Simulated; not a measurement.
# CH7AlOSi: single points with varied inputs, part 2 of 2

Gaussian basis; the settings change from run to run.

## Step 7: wB97X-V/cc-pVTZ

Options: charge +1, multiplicity 2, density fitting with cc-pVTZ-jkfit.

The input, in.yaml:

```yaml
crystal:
  periodic: [false, false, false]
  atoms:
    - {symbol: Al, position_ang: [-0.578648, 2.259622, 0.118204]}
    - {symbol: O, position_ang: [-0.593708, 0.697432, -0.527724]}
    - {symbol: C, position_ang: [0.399429, -0.278535, -0.731159]}
    - {symbol: Si, position_ang: [0.114115, -1.735335, 0.440692]}
    - {symbol: H, position_ang: [0.809799, 2.872243, 0.573469]}
    - {symbol: H, position_ang: [-1.974590, 2.985601, 0.207529]}
    - {symbol: H, position_ang: [0.359929, -0.628349, -1.770342]}
    - {symbol: H, position_ang: [1.412283, 0.122530, -0.578016]}
    - {symbol: H, position_ang: [1.170760, -2.767662, 0.250282]}
    - {symbol: H, position_ang: [0.164320, -1.240337, 1.843956]}
    - {symbol: H, position_ang: [-1.218188, -2.344212, 0.193609]}
basis:
  gaussian: {orbitals: cc-pVTZ, fitting: {mean_field: cc-pVTZ-jkfit}}
total_charge: 1
magnetization: {spin_polarized: true, initial_magnetization: 1}
hamiltonian: {xc: {name: wB97X-V}}
output: {forces: true}
```

On the command line:

```console
> dft run in.yaml --threads 2 --pin off --events-out ev --progress --plain --max-ram 4352MiB
```

Standard output (excerpt; [...] marks lines left out):

```text
Functional definition: wB97X-V
  name "wB97X-V"
  cite "Mardirossian & Head-Gordon, Phys. Chem. Chem. Phys. 16, 9904 (2014) doi:10.1039/C3CP54374A"
  cite "Becke, J. Chem. Phys. 107, 8554 (1997) doi:10.1063/1.475007"
  cite "Vydrov & Van Voorhis, J. Chem. Phys. 133, 244103 (2010) doi:10.1063/1.3521275"
[...]
      + integral(e_c_pw_opposite_spin*poly(b97_u_opposite, cos0, cos1)) + vv10(b, c)
610 factors; integrals over basis functions are off by at most 7.4e-1 eV
610 factors; integrals over basis functions are off by at most 1.9e-6 eV
[...]
mean field -17661.66511416 eV, -649.0542214387 hartree, gradient 1.5e-5 eV, S^2 0.754662; 2 other end points of the search recorded, 0 dependent functions left out
[...]
reference -17661.66511152 eV, -649.0542213417 hartree; 24, 23 occupied and 202, 203 virtual orbitals, 610 factors
Total energy: -17661.66511152 eV, -649.0542213417 hartree
[...]
Atom 1 at    -0.593708     0.697432    -0.527724 Å, force     1.999528    -4.999440    -1.481565 eV/Å
Atom 2 at     0.399429    -0.278535    -0.731159 Å, force    -0.764815     4.202036    -1.879800 eV/Å
Atom 3 at     0.114115    -1.735335     0.440692 Å, force    -0.733072    -2.598899     2.181164 eV/Å
Atom 4 at     0.809799     2.872243     0.573469 Å, force    -0.029257    -0.420362    -0.220531 eV/Å
Atom 5 at    -1.974590     2.985601     0.207529 Å, force     0.108616    -0.357756    -0.108296 eV/Å
Atom 6 at     0.359929    -0.628349    -1.770342 Å, force    -0.621915    -0.683332     0.104964 eV/Å
Atom 7 at     1.412283     0.122530    -0.578016 Å, force    -0.009801    -0.117640     0.794762 eV/Å
Atom 8 at     1.170760    -2.767662     0.250282 Å, force     0.129381     0.494081    -0.405983 eV/Å
Atom 9 at     0.164320    -1.240337     1.843956 Å, force     0.078950     0.347634    -0.320495 eV/Å
Atom 10 at    -1.218188    -2.344212     0.193609 Å, force     0.084305     0.372723    -0.292157 eV/Å
Dipole moment:     0.295310    -0.159390    -0.227680 e Å
```

It took 40 s on 2 threads of Arm Neoverse V1, shared host; peak memory 0.9 GiB.

Largest force 5.585 eV/Å, ⟨S²⟩ 0.755.

## Step 8: B97M-V/STO-3G


in.yaml, as its differences from that of step 7:

```diff
@@ -15,6 +15,5 @@
 basis:
-  gaussian: {orbitals: cc-pVTZ, fitting: {mean_field: cc-pVTZ-jkfit}}
-total_charge: 1
-magnetization: {spin_polarized: true, initial_magnetization: 1}
-hamiltonian: {xc: {name: wB97X-V}}
+  gaussian: {orbitals: STO-3G}
+hamiltonian: {xc: {name: B97M-V}}
+accuracy: high
 output: {forces: true}
```

Launched as before.

Standard output (excerpt; [...] marks lines left out):

```text
Functional definition: B97M-V
  name "B97M-V"
  cite "Mardirossian & Head-Gordon, J. Chem. Phys. 142, 074111 (2015) doi:10.1063/1.4907719"
  cite "Becke, J. Chem. Phys. 107, 8554 (1997) doi:10.1063/1.475007"
  cite "Vydrov & Van Voorhis, J. Chem. Phys. 133, 244103 (2010) doi:10.1063/1.3521275"
  # Of w^i u^j: cxij and so on, Table III.
[...]
  gx(w, u) = cx00 + cx01*u + cx02*u^2 + (cx10 + cx11*u)*w
  gss(w, u) = css00 + css02*u^2 + css10*w + (css32*w^3 + css42*w^4)*u^2
  gos(w, u) = cos00 + cos01*u + cos03*u^3 + cos10*w + cos32*w^3*u^2
[...]
      + integral(e_c_pw_mod_opposite_spin*gos(b97_w_opposite, b97_u_opposite)) + vv10(b, c)
708 factors; integrals over basis functions are off by at most 3.5e-9 eV
[...]
mean field -17459.83497940 eV, -641.6371007919 hartree, gradient 2.8e-8 eV, S^2 0.000000; 0 other end points of the search recorded, 0 dependent functions left out
[...]
Atom 1 at    -0.593708     0.697432    -0.527724 Å, force    -1.965920     1.483457     0.102537 eV/Å
Atom 2 at     0.399429    -0.278535    -0.731159 Å, force     0.521323     0.241958     0.613473 eV/Å
Atom 3 at     0.114115    -1.735335     0.440692 Å, force    -0.003280    -1.091415     0.768602 eV/Å
Atom 4 at     0.809799     2.872243     0.573469 Å, force    -1.478087    -0.624295    -0.465355 eV/Å
Atom 5 at    -1.974590     2.985601     0.207529 Å, force     1.477827    -0.908477    -0.153974 eV/Å
Atom 6 at     0.359929    -0.628349    -1.770342 Å, force     0.044108    -0.180673    -0.490784 eV/Å
Atom 7 at     1.412283     0.122530    -0.578016 Å, force     0.622464    -0.055362    -0.023664 eV/Å
Atom 8 at     1.170760    -2.767662     0.250282 Å, force    -0.754475     0.666877     0.180938 eV/Å
Atom 9 at     0.164320    -1.240337     1.843956 Å, force    -0.043461    -0.377877    -0.981033 eV/Å
Atom 10 at    -1.218188    -2.344212     0.193609 Å, force     0.913407     0.398776     0.182997 eV/Å
Dipole moment:     0.117979     0.001000    -0.032827 e Å
```

Run time: 35 s. Hardware: 2 threads of Arm Neoverse V1, shared host; peak memory 0.48 GiB.

Largest force 2.465 eV/Å, dipole 0.59 D.

## Step 9: PBE0/def2-mTZVPP

Options: unrestricted orbitals, D3(BJ) with three-body dispersion, high accuracy.

in.yaml, as its differences from that of step 8:

```diff
@@ -15,4 +15,5 @@
 basis:
-  gaussian: {orbitals: STO-3G}
-hamiltonian: {xc: {name: B97M-V}}
+  gaussian: {orbitals: def2-mTZVPP}
+magnetization: {spin_polarized: true, initial_magnetization: 0}
+hamiltonian: {xc: {name: PBE0}, dispersion: d3bjatm}
 accuracy: high
```

The command is unchanged.

Standard output (excerpt; [...] marks lines left out):

```text
Functional definition: PBE0
  name "PBE0"
  cite "Adamo & Barone, J. Chem. Phys. 110, 6158 (1999) doi:10.1063/1.478522"
  cite "Perdew, Burke & Ernzerhof, Phys. Rev. Lett. 77, 3865 (1996) doi:10.1103/PhysRevLett.77.3865"
  parent pbe
[...]
2715 factors; integrals over basis functions are off by at most 3.8e-9 eV
[...]
mean field -17664.16707569 eV, -649.1461668291 hartree, gradient 3.8e-8 eV, S^2 0.000000; 0 other end points of the search recorded, 0 dependent functions left out
[...]
reference -17664.16707963 eV, -649.1461669739 hartree; 24, 24 occupied and 103, 103 virtual orbitals, 2715 factors
Total energy: -17664.35164067 eV, -649.1529494670 hartree
Atom 0 at    -0.578648     2.259622     0.118204 Å, force     0.033285     0.183371     0.089257 eV/Å
Atom 1 at    -0.593708     0.697432    -0.527724 Å, force    -0.107610    -0.143898    -0.086118 eV/Å
Atom 2 at     0.399429    -0.278535    -0.731159 Å, force     0.096206    -0.012551    -0.032003 eV/Å
Atom 3 at     0.114115    -1.735335     0.440692 Å, force    -0.027981    -0.047098     0.061305 eV/Å
Atom 4 at     0.809799     2.872243     0.573469 Å, force     0.003591    -0.000947    -0.000170 eV/Å
Atom 5 at    -1.974590     2.985601     0.207529 Å, force    -0.006150    -0.002078    -0.003393 eV/Å
Atom 6 at     0.359929    -0.628349    -1.770342 Å, force    -0.005040     0.004128    -0.017540 eV/Å
Atom 7 at     1.412283     0.122530    -0.578016 Å, force     0.006164     0.021415    -0.002191 eV/Å
Atom 8 at     1.170760    -2.767662     0.250282 Å, force    -0.009237     0.004932     0.001927 eV/Å
Atom 9 at     0.164320    -1.240337     1.843956 Å, force     0.002114    -0.008869    -0.013005 eV/Å
Atom 10 at    -1.218188    -2.344212     0.193609 Å, force     0.014657     0.001595     0.001930 eV/Å
Dipole moment:     0.182332     0.057157    -0.059860 e Å
```

Run time: 16 s. Hardware: 2 threads of Arm Neoverse V1, shared host; peak memory 0.78 GiB.

Largest force 0.207 eV/Å, dipole 0.96 D, ⟨S²⟩ 0.000.

## Step 10: B3LYP5/def2-TZVP

Set apart from the defaults: unrestricted orbitals, atoms shaken by 0.03 Å.

The input, in.yaml:

```yaml
crystal:
  periodic: [false, false, false]
  atoms:
    - {symbol: Al, position_ang: [-0.597197, 2.249954, 0.091919]}
    - {symbol: O, position_ang: [-0.599387, 0.721208, -0.518528]}
    - {symbol: C, position_ang: [0.444661, -0.255836, -0.723599]}
    - {symbol: Si, position_ang: [0.134904, -1.741002, 0.405977]}
    - {symbol: H, position_ang: [0.777524, 2.882439, 0.626827]}
    - {symbol: H, position_ang: [-2.000451, 2.966229, 0.198377]}
    - {symbol: H, position_ang: [0.334586, -0.590379, -1.715140]}
    - {symbol: H, position_ang: [1.378092, 0.078384, -0.542132]}
    - {symbol: H, position_ang: [1.182580, -2.775535, 0.240096]}
    - {symbol: H, position_ang: [0.171866, -1.266059, 1.824858]}
    - {symbol: H, position_ang: [-1.166918, -2.341896, 0.188350]}
basis:
  gaussian: {orbitals: def2-TZVP}
magnetization: {spin_polarized: true, initial_magnetization: 0}
hamiltonian: {xc: {name: B3LYP5}}
```

The command is unchanged.

Standard output (excerpt; [...] marks lines left out):

```text
Functional definition: B3LYP5
  name "B3LYP5"
  cite "Stephens, Devlin, Chabalowski & Frisch, J. Phys. Chem. 98, 11623 (1994) doi:10.1021/j100096a001"
  cite "Becke, Phys. Rev. A 38, 3098 (1988) doi:10.1103/PhysRevA.38.3098"
  cite "Lee, Yang & Parr, Phys. Rev. B 37, 785 (1988) doi:10.1103/PhysRevB.37.785"
  cite "Vosko, Wilk & Nusair, Can. J. Phys. 58, 1200 (1980) doi:10.1139/p80-159"
[...]
1159 factors; their error is unknown
[...]
mean field -17671.17887920 eV, -649.4038458553 hartree, gradient 9.3e-6 eV, S^2 0.000000; 0 other end points of the search recorded, 0 dependent functions left out
reference -17671.17919410 eV, -649.4038574278 hartree; 24, 24 occupied and 154, 154 virtual orbitals, 1159 factors
Total energy: -17671.17919410 eV, -649.4038574278 hartree
```

Run time: 6.5 s. Hardware: 2 threads of Arm Neoverse V1, shared host; peak memory 0.5 GiB.

⟨S²⟩ 0.000.

## Step 11: The runs in one table

```tsv
level	charge	multiplicity	geometry	functions	energy (eV)	time
B2GP-PLYP/cc-pVDZ	0	1	scaled	99	-17651.124	3 s
wB97X-V/pcseg-2	1	2	relaxed, point charge	226	-17657.034	71 s
wB97X/def2-TZVPP	0	1	relaxed	244	-17673.893	16 s
B97M-V/ANO-RCC-VTZP	0	1	relaxed	226	-17701.274	23 s
revPBE0/6-31G	0	1	shaken, point charge	58	-17660.974	1.1 s
wB97X-V/cc-pVTZ	1	2	relaxed	226	-17661.665	40 s
B97M-V/STO-3G	0	1	relaxed	35	-17459.835	35 s
PBE0/def2-mTZVPP	0	1	relaxed	127	-17664.352	16 s
B3LYP5/def2-TZVP	0	1	shaken	178	-17671.179	6.5 s
```

## Step 12: Results

This closing draws on all 2 parts.

```
                                         quantity                  value
                                             runs                      9
                                         quickest   revPBE0/6-31G, 1.1 s
                                          slowest  wB97X-V/pcseg-2, 71 s
spread of total energies, same state and geometry               241.4 eV
                  dipole, same state and geometry         0.59 to 1.00 D
```

What this shows: wB97X-V/pcseg-2 took 61 times as long as revPBE0/6-31G. The jobs differ in tasks and options as well as level. The totals spread over 241 eV; they can't be compared across methods or bases. Some of these runs are scalar-relativistic and others not, which shifts the totals of all-electron atoms past neon by eV; core potentials, where a basis has them, take the core out of the total altogether. At the PBE0-D4/def2-TZVP geometry and in the same state, runs without warnings or point charges leave forces up to 2.46 eV/Å (B97M-V/STO-3G). At that geometry and state the dipole changes by 70 % between the lowest and highest value.
